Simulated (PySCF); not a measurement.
# H3SiCHF2: NMR shifts at several levels of theory

Aim: compute the NMR shifts of H3SiCHF2 (`FC(F)[SiH3]`) at several levels, and see how far they spread and what each costs.

Computed with PySCF 2.14.0, with density-fitted response routines of our own, on a single molecule in the gas phase. Atoms count from 0, in the outputs and in this text.

**The experiment to reproduce.**

From G. Saielli, R. Bini, A. Bagno, Computational 19F NMR. 2. Organic compounds, RSC Adv. 2014, ESI (exp. from Berger-Braun-Kalinowski 1994 and Everett 1995): 19F shift of F0, F2 against CFCl3 (phase not stated) -128.9 ppm.

How close the calculation comes is told below.

**1. The starting structure**

8 atoms, charge 0, multiplicity 1; geometry from: GFN2-xTB.

Bonds of the start (Å): F0–C1 1.36, C1–F2 1.36, C1–Si3 1.94, C1–H4 1.10, Si3–H5 1.46, Si3–H6 1.46, Si3–H7 1.46.

**2. Geometry optimisation at PBE0-D3(BJ)/def2-SVP**

Job settings and geometry (Å):

```
{"job": {"xc": "PBE0", "basis": "def2-SVP", "d3": "d3bj", "grid": 1, "kind": "geom"}, "charge": 0, "multiplicity": 1}
F     -1.364910     0.996600    -0.846550
C     -0.933780     0.033540     0.016830
F     -1.437310    -1.143340    -0.452470
Si     1.001560    -0.016100     0.052520
H     -1.428810     0.225460     0.979150
H      1.344680    -1.102160     0.966470
H      1.403630     1.295730     0.551560
H      1.433060    -0.270910    -1.316640
```

Command:

```console
$ OMP_NUM_THREADS=1 python probes_run.py task.json out
```

This one command runs all jobs of the session in turn.

The program printed:

```text
step   0  E = -529.02867800  max force = 0.023905
step   1  E = -529.03087961  max force = 0.003502
step   2  E = -529.03098834  max force = 0.000706
step   3  E = -529.03100000  max force = 0.000335
optimisation converged
```

Run time: 7 s. Hardware: 1 thread of Arm Neoverse V1, shared host; peak memory 0.32 GiB.

Relaxation path:

| step | energy from step 0 (eV) | largest force component (eV/Å) |
| --- | --- | --- |
| 0 | 0.0000 | 1.2292 |
| 1 | -0.0599 | 0.1801 |
| 2 | -0.0629 | 0.0363 |
| 3 | -0.0632 | 0.0172 |

Close pairs (by a distance rule), those that changed most:

| bond | before (Å) | after (Å) | change (Å) |
| --- | --- | --- | --- |
| Si3–H6 | 1.460 | 1.491 | +0.031 |
| Si3–H7 | 1.458 | 1.489 | +0.031 |
| Si3–H5 | 1.460 | 1.491 | +0.031 |
| C1–Si3 | 1.936 | 1.922 | -0.014 |
| C1–H4 | 1.099 | 1.107 | +0.008 |
| C1–F2 | 1.363 | 1.359 | -0.004 |
| F0–C1 | 1.363 | 1.359 | -0.004 |

The end geometry stands in the next job.

| at the end point | value |
| --- | --- |
| point group (found at 0.08 Å tolerance) | Cs |
| rotational constants (GHz, main isotopes) | 8.892, 4.238, 3.150 |
| dipole moment (D) | 1.74 |

**3. Nuclear shieldings: PBE0/cc-pVDZ**

Job settings and geometry (Å):

```
{"job": {"kind": "nmr", "xc": "PBE0", "basis": "cc-pVDZ", "pop": true}, "charge": 0, "multiplicity": 1}
F     -1.385402     0.983907    -0.859036
C     -0.966054     0.022634     0.005418
F     -1.422226    -1.176776    -0.441996
Si     0.955043    -0.002637     0.055743
H     -1.444500     0.219891     0.983635
H      1.392251    -1.086763     0.981598
H      1.438562     1.318559     0.550215
H      1.450447    -0.259995    -1.324708
```

Method: GIAO PBE0/cc-pVDZ NMR shielding, non-relativistic, gas phase.

The program printed:

```text
coarse grid: 7368 points
cycle   1  E = -529.2344709319  dE =  2.575e-01  |g| = 6.383e-01  |ddm| = 4.697e+00
cycle   2  E = -529.1604106348  dE =  7.406e-02  |g| = 9.325e-01  |ddm| = 1.834e+00
cycle   3  E = -529.3028236826  dE = -1.424e-01  |g| = 2.841e-02  |ddm| = 1.089e+00
cycle   4  E = -529.3029848526  dE = -1.612e-04  |g| = 8.901e-03  |ddm| = 5.631e-02
cycle   5  E = -529.3030042549  dE = -1.940e-05  |g| = 3.563e-03  |ddm| = 2.424e-02
cycle   6  E = -529.3030070182  dE = -2.763e-06  |g| = 1.708e-04  |ddm| = 6.077e-03
final grid: 67832 points
cycle   7  E = -529.3098908230  dE = -1.320e-05  |g| = 5.495e-03  |ddm| = 2.899e-02
cycle   8  E = -529.3098856566  dE =  5.166e-06  |g| = 7.807e-03  |ddm| = 1.837e-02
cycle   9  E = -529.3098970659  dE = -1.141e-05  |g| = 3.789e-04  |ddm| = 1.007e-02
cycle  10  E = -529.3098970946  dE = -2.872e-08  |g| = 1.425e-04  |ddm| = 9.050e-04
cycle  11  E = -529.3098970984  dE = -3.852e-09  |g| = 1.659e-05  |ddm| = 2.245e-04
cycle  12  E = -529.3098970985  dE = -6.185e-11  |g| = 6.710e-06  |ddm| = 4.111e-05
converged SCF energy = -529.3098970985

GIAO shielding tensors (ppm)
atom      isotropic    diamagn.    paramagn.     s11        s22        s33       span
  0 F      334.555     470.760    -136.205    210.858    330.205    462.603    251.745
  1 C       79.343     242.235    -162.892     56.865     82.732     98.431     41.566
  2 F      334.471     470.778    -136.307    210.475    330.005    462.934    252.459
  3 Si     478.617     881.969    -403.352    461.532    469.872    504.447     42.915
  4 H       25.212      28.585      -3.373     22.960     25.117     27.559      4.600
  5 H       27.496      28.956      -1.461     24.667     25.552     32.268      7.601
  6 H       27.494      28.948      -1.454     24.678     25.533     32.270      7.591
  7 H       27.390      28.942      -1.552     24.650     25.685     31.835      7.185
```

It took 4.1 s on 1 thread of Arm Neoverse V1, shared host; peak memory 0.41 GiB.

Shifts follow as δ = σ(reference) − σ, with reference shieldings (ppm) from runs at the same level and on the same kind of geometry: 1H TMS 31.29, 13C TMS 196.8, 29Si TMS 418.6, 19F CFCl3 200.9. The references are single molecules in the gas phase, so shifts against H2O, NH3, PH3, H3PO4 or CFCl3 are not on the usual liquid scales and can be off by tens of ppm. Atoms listed in one row are averaged.

| atoms | environment | σ (ppm) | δ (ppm) | measured |
| --- | --- | --- | --- | --- |
| C1 | sp3 CH bonded to 2 F and Si | 79.3 | 117.4 | – |
| H4 | hydrogen on an sp3 CH bonded to 2 F and Si | 25.21 | 6.08 | – |
| H5, H6, H7 | hydrogen on a silicon bonded to C | 27.46 | 3.83 | – |
| F0, F2 | fluorine of a CF2 group | 334.5 | -133.6 | -128.9 |
| Si3 | silicon bonded to C, 3 H | 478.6 | -60.0 | – |

Sources of the measured values: G. Saielli, R. Bini, A. Bagno, Computational 19F NMR. 2. Organic compounds, RSC Adv. 2014, ESI (exp. from Berger-Braun-Kalinowski 1994 and Everett 1995), against CFCl3.

The run also stored atomic charges by several schemes (e):

| atoms | Mulliken | IAO | Hirshfeld | ESP fit |
| --- | --- | --- | --- | --- |
| F0, F2 | -0.21 | -0.29 | -0.10 | -0.18 |
| C1 | 0.26 | 0.19 | 0.06 | 0.22 |
| Si3 | 0.22 | 0.55 | 0.30 | 0.16 |

Mayer bond orders: F0–C1 1.05, C1–F2 1.05, C1–Si3 0.95.

**4. Nuclear shieldings: PBE0/cc-pVTZ**

Settings changed since step 3:

```diff
@@ -1,2 +1,2 @@
-{"job": {"kind": "nmr", "xc": "PBE0", "basis": "cc-pVDZ", "pop": true}, "charge": 0, "multiplicity": 1}
+{"job": {"kind": "nmr", "xc": "PBE0", "basis": "cc-pVTZ", "pop": true}, "charge": 0, "multiplicity": 1}
 F     -1.385402     0.983907    -0.859036
```

With the program's defaults for keys left out, this is: GIAO PBE0/cc-pVTZ NMR shielding, non-relativistic, gas phase.

The program printed:

```text
coarse grid: 7368 points
cycle   1  E = -529.3412660167  dE =  2.240e-01  |g| = 6.289e-01  |ddm| = 4.833e+00
cycle   2  E = -529.2685675058  dE =  7.270e-02  |g| = 9.555e-01  |ddm| = 1.552e+00
cycle   3  E = -529.4020625113  dE = -1.335e-01  |g| = 2.984e-02  |ddm| = 9.330e-01
cycle   4  E = -529.4021987315  dE = -1.362e-04  |g| = 6.993e-03  |ddm| = 4.124e-02
cycle   5  E = -529.4022071013  dE = -8.370e-06  |g| = 1.684e-03  |ddm| = 1.130e-02
final grid: 67832 points
cycle   6  E = -529.4077469840  dE = -3.957e-05  |g| = 4.760e-03  |ddm| = 4.150e-02
cycle   7  E = -529.4077437427  dE =  3.241e-06  |g| = 6.729e-03  |ddm| = 1.238e-02
cycle   8  E = -529.4077504956  dE = -6.753e-06  |g| = 3.061e-04  |ddm| = 6.903e-03
cycle   9  E = -529.4077505094  dE = -1.375e-08  |g| = 9.496e-05  |ddm| = 5.141e-04
cycle  10  E = -529.4077505109  dE = -1.590e-09  |g| = 3.842e-05  |ddm| = 2.034e-04
cycle  11  E = -529.4077505113  dE = -3.021e-10  |g| = 5.337e-06  |ddm| = 5.487e-05
converged SCF energy = -529.4077505113

GIAO shielding tensors (ppm)
atom      isotropic    diamagn.    paramagn.     s11        s22        s33       span
  0 F      323.040     469.502    -146.462    191.590    318.016    459.512    267.922
  1 C       64.936     237.384    -172.448     43.431     67.872     83.506     40.074
  2 F      322.939     469.529    -146.589    191.036    317.771    460.011    268.975
  3 Si     427.293     885.503    -458.210    407.882    415.452    458.545     50.664
  4 H       25.125      28.678      -3.553     23.040     25.246     27.088      4.048
  5 H       27.384      28.820      -1.435     24.732     25.509     31.911      7.179
  6 H       27.381      28.811      -1.430     24.737     25.492     31.913      7.176
  7 H       27.351      28.886      -1.535     24.872     25.781     31.399      6.527
```

It took 11 s on 1 thread of Arm Neoverse V1, shared host; peak memory 0.72 GiB.

This run: δ C1 122.4, F0 -140.4, Si3 -67.3, H4 6.17, H5 3.92 ppm (means over like atoms).

**5. Shielding tensors: PBE0/aug-cc-pVDZ**

Settings changed since step 4:

```diff
@@ -1,2 +1,2 @@
-{"job": {"kind": "nmr", "xc": "PBE0", "basis": "cc-pVTZ", "pop": true}, "charge": 0, "multiplicity": 1}
+{"job": {"kind": "nmr", "xc": "PBE0", "basis": "aug-cc-pVDZ", "pop": true}, "charge": 0, "multiplicity": 1}
 F     -1.385402     0.983907    -0.859036
```

Level: GIAO PBE0/aug-cc-pVDZ NMR shielding, non-relativistic, gas phase.

The program printed:

```text
coarse grid: 7368 points
cycle   1  E = -529.2745398843  dE =  2.475e-01  |g| = 5.581e-01  |ddm| = 5.148e+00
cycle   2  E = -529.2120932398  dE =  6.245e-02  |g| = 8.433e-01  |ddm| = 1.555e+00
cycle   3  E = -529.3282123777  dE = -1.161e-01  |g| = 2.791e-02  |ddm| = 9.078e-01
cycle   4  E = -529.3283398091  dE = -1.274e-04  |g| = 6.940e-03  |ddm| = 5.344e-02
cycle   5  E = -529.3283469210  dE = -7.112e-06  |g| = 2.771e-03  |ddm| = 1.690e-02
final grid: 67832 points
cycle   6  E = -529.3352595315  dE = -1.435e-05  |g| = 7.424e-03  |ddm| = 5.960e-02
cycle   7  E = -529.3352520294  dE =  7.502e-06  |g| = 9.854e-03  |ddm| = 2.824e-02
cycle   8  E = -529.3352723665  dE = -2.034e-05  |g| = 9.238e-04  |ddm| = 1.467e-02
cycle   9  E = -529.3352725192  dE = -1.527e-07  |g| = 1.758e-04  |ddm| = 1.379e-03
cycle  10  E = -529.3352725242  dE = -5.014e-09  |g| = 2.058e-05  |ddm| = 2.342e-04
cycle  11  E = -529.3352725243  dE = -6.503e-11  |g| = 1.361e-05  |ddm| = 5.266e-05
converged SCF energy = -529.3352725243

GIAO shielding tensors (ppm)
atom      isotropic    diamagn.    paramagn.     s11        s22        s33       span
  0 F      330.358     471.917    -141.558    206.494    324.570    460.011    253.518
  1 C       78.139     220.213    -142.074     56.588     81.314     96.515     39.927
  2 F      330.242     471.952    -141.710    205.952    324.300    460.474    254.521
  3 Si     486.145     894.005    -407.861    466.139    473.954    518.341     52.202
  4 H       24.936      30.875      -5.940     22.851     24.931     27.025      4.174
  5 H       27.360      27.907      -0.546     24.579     25.451     32.052      7.473
  6 H       27.358      27.898      -0.540     24.583     25.435     32.055      7.472
  7 H       27.325      28.140      -0.815     24.673     25.762     31.539      6.866
```

It took 7.3 s on 1 thread of Arm Neoverse V1, shared host; peak memory 0.53 GiB.

Key values: δ C1 117.0, F0 -136.2, Si3 -69.4, H4 6.46, H5 4.05 ppm (means over like atoms).

**6. Nuclear shieldings: PBE0/IGLO-III**

Settings changed since step 5:

```diff
@@ -1,2 +1,2 @@
-{"job": {"kind": "nmr", "xc": "PBE0", "basis": "aug-cc-pVDZ", "pop": true}, "charge": 0, "multiplicity": 1}
+{"job": {"kind": "nmr", "xc": "PBE0", "basis": "IGLO-III", "pop": true}, "charge": 0, "multiplicity": 1}
 F     -1.385402     0.983907    -0.859036
```

Method: GIAO PBE0/IGLO-III NMR shielding, non-relativistic, gas phase.

The program printed:

```text
coarse grid: 7368 points
cycle   1  E = -529.3523856558  dE =  2.135e-01  |g| = 6.371e-01  |ddm| = 1.871e+00
cycle   2  E = -529.2762576330  dE =  7.613e-02  |g| = 9.705e-01  |ddm| = 5.554e-01
cycle   3  E = -529.4136556056  dE = -1.374e-01  |g| = 3.793e-02  |ddm| = 3.282e-01
cycle   4  E = -529.4138278262  dE = -1.722e-04  |g| = 8.462e-03  |ddm| = 1.890e-02
cycle   5  E = -529.4138355944  dE = -7.768e-06  |g| = 1.860e-03  |ddm| = 5.429e-03
final grid: 67832 points
cycle   6  E = -529.4243585962  dE = -6.348e-05  |g| = 6.325e-03  |ddm| = 3.112e-02
cycle   7  E = -529.4243537930  dE =  4.803e-06  |g| = 8.240e-03  |ddm| = 7.249e-03
cycle   8  E = -529.4243666901  dE = -1.290e-05  |g| = 8.744e-04  |ddm| = 3.711e-03
cycle   9  E = -529.4243667839  dE = -9.379e-08  |g| = 3.478e-04  |ddm| = 5.774e-04
cycle  10  E = -529.4243668028  dE = -1.888e-08  |g| = 2.894e-05  |ddm| = 1.865e-04
cycle  11  E = -529.4243668029  dE = -1.351e-10  |g| = 9.250e-06  |ddm| = 1.771e-05
converged SCF energy = -529.4243668029

GIAO shielding tensors (ppm)
atom      isotropic    diamagn.    paramagn.     s11        s22        s33       span
  0 F      320.085     464.252    -144.167    187.139    313.533    459.582    272.442
  1 C       58.829     244.482    -185.654     37.336     62.150     77.000     39.663
  2 F      319.970     464.276    -144.306    186.553    313.261    460.096    273.543
  3 Si     418.785     887.685    -468.900    399.692    409.332    447.331     47.639
  4 H       25.101      27.461      -2.360     22.932     25.319     27.053      4.122
  5 H       27.290      29.089      -1.798     24.629     25.477     31.765      7.136
  6 H       27.288      29.082      -1.795     24.634     25.460     31.769      7.135
  7 H       27.269      29.112      -1.843     24.776     25.776     31.254      6.478
```

It took 11 s on 1 thread of Arm Neoverse V1, shared host; peak memory 0.72 GiB.

In short: δ C1 124.9, F0 -145.4, Si3 -73.4, H4 6.27, H5 4.09 ppm (means over like atoms).

**7. NMR shieldings: PBE0/pcSseg-0**

Settings changed since step 6:

```diff
@@ -1,2 +1,2 @@
-{"job": {"kind": "nmr", "xc": "PBE0", "basis": "IGLO-III", "pop": true}, "charge": 0, "multiplicity": 1}
+{"job": {"kind": "nmr", "xc": "PBE0", "basis": "pcSseg-0", "pop": true}, "charge": 0, "multiplicity": 1}
 F     -1.385402     0.983907    -0.859036
```

Method: GIAO PBE0/pcSseg-0 NMR shielding, non-relativistic, gas phase.

The program printed:

```text
coarse grid: 7368 points
cycle   1  E = -528.3325186681  dE =  2.266e-01  |g| = 5.949e-01  |ddm| = 2.693e+00
cycle   2  E = -528.2722256246  dE =  6.029e-02  |g| = 8.817e-01  |ddm| = 1.181e+00
cycle   3  E = -528.4014259373  dE = -1.292e-01  |g| = 1.829e-02  |ddm| = 6.363e-01
cycle   4  E = -528.4014978028  dE = -7.187e-05  |g| = 8.726e-03  |ddm| = 4.101e-02
cycle   5  E = -528.4015189407  dE = -2.114e-05  |g| = 1.285e-03  |ddm| = 1.274e-02
cycle   6  E = -528.4015193152  dE = -3.746e-07  |g| = 4.281e-04  |ddm| = 2.122e-03
final grid: 67832 points
cycle   7  E = -528.3890586582  dE = -8.529e-06  |g| = 3.114e-03  |ddm| = 1.058e-02
cycle   8  E = -528.3890587926  dE = -1.344e-07  |g| = 2.930e-03  |ddm| = 6.960e-03
cycle   9  E = -528.3890609000  dE = -2.107e-06  |g| = 4.230e-04  |ddm| = 3.624e-03
cycle  10  E = -528.3890609274  dE = -2.739e-08  |g| = 7.265e-05  |ddm| = 3.503e-04
cycle  11  E = -528.3890609283  dE = -8.474e-10  |g| = 1.542e-05  |ddm| = 8.978e-05
converged SCF energy = -528.3890609283

GIAO shielding tensors (ppm)
atom      isotropic    diamagn.    paramagn.     s11        s22        s33       span
  0 F      333.268     472.976    -139.708    213.019    302.256    484.528    271.509
  1 C       65.372     252.932    -187.560     40.228     65.265     90.623     50.395
  2 F      333.065     472.998    -139.933    212.376    302.088    484.731    272.356
  3 Si     448.322     878.731    -430.409    414.883    417.321    512.762     97.879
  4 H       26.342      28.893      -2.551     23.808     25.787     29.430      5.623
  5 H       28.617      27.725       0.893     24.836     27.289     33.727      8.892
  6 H       28.617      27.724       0.893     24.852     27.274     33.726      8.875
  7 H       28.440      27.605       0.835     25.032     27.189     33.100      8.068
```

Run time: 2.4 s. Hardware: 1 thread of Arm Neoverse V1, shared host; peak memory 0.46 GiB.

Key values: δ C1 128.1, F0 -154.8, Si3 -99.8, H4 6.49, H5 4.27 ppm (means over like atoms).

**8. Comparing the runs: NMR shifts**

Shifts (ppm), means over like atoms, with basis size and wall time (the measured row can stand on another reference than the computed rows):

| run | C1 | H4 | H5 | F0 | Si3 | functions | time |
| --- | --- | --- | --- | --- | --- | --- | --- |
| PBE0/cc-pVDZ | 117.4 | 6.08 | 3.83 | -133.6 | -60.0 | 80 | 4.1 s |
| PBE0/cc-pVTZ | 122.4 | 6.17 | 3.92 | -140.4 | -67.3 | 180 | 11 s |
| PBE0/aug-cc-pVDZ | 117.0 | 6.46 | 4.05 | -136.2 | -69.4 | 132 | 7.3 s |
| PBE0/IGLO-III | 124.9 | 6.27 | 4.09 | -145.4 | -73.4 | 189 | 11 s |
| PBE0/pcSseg-0 | 128.1 | 6.49 | 4.27 | -154.8 | -99.8 | 48 | 2.4 s |
| measured | – | – | – | -128.9 | – | – | – |

Measured: G. Saielli, R. Bini, A. Bagno, Computational 19F NMR. 2. Organic compounds, RSC Adv. 2014, ESI (exp. from Berger-Braun-Kalinowski 1994 and Everett 1995).

**9. Summary of results**

| quantity | value |
| --- | --- |
| point group | Cs |
| rotational constants (main isotopes) | 8.89, 4.24, 3.15 GHz |
| 13C shifts against TMS (PBE0/cc-pVDZ) | 117.4 ppm |
| 1H shifts against TMS (PBE0/cc-pVDZ, means over atoms taken as alike) | 6.08, 3.83 ppm |
| 19F shifts against CFCl3 (PBE0/cc-pVDZ, means over atoms taken as alike) | -133.6 ppm |
| 29Si shifts against TMS (PBE0/cc-pVDZ) | -60.0 ppm |
| measured, and computed on the same scale | F0 δ -128.9, -133.6 ppm |
| range of the shift of Si3 | -99.8 to -60.0 ppm |

**Reading.** Single values in the summary come from the first run of each kind that ended normally (PBE0/cc-pVDZ), which need not be the best level. Relaxing lowered the energy by 0.063 eV in 3 steps; the close pair that moved most is Si3–H6, from 1.460 to 1.491 Å. No frequency check was run at this level, so the end point may be a saddle. At PBE0/cc-pVDZ: Shielding is most anisotropic at F0, F2 (span 252 ppm, paramagnetic term -136 ppm). The one measured 19F shift is missed by -4.7 ppm (computed less measured, unscaled). Vibration, temperature and solvent are missing from the calculation, so part of the miss against the measured shifts is not the functional's. Across the 5 runs the shift of Si3 moves most, between -99.8 (PBE0/pcSseg-0) and -60.0 ppm (PBE0/cc-pVDZ). For the one measured 19F shift, PBE0/cc-pVDZ misses least (4.7 ppm, 4.1 s) and PBE0/pcSseg-0 most (25.9 ppm, 2.4 s). One molecule ranks no method: errors cancel, and vibration and temperature are missing from all runs.
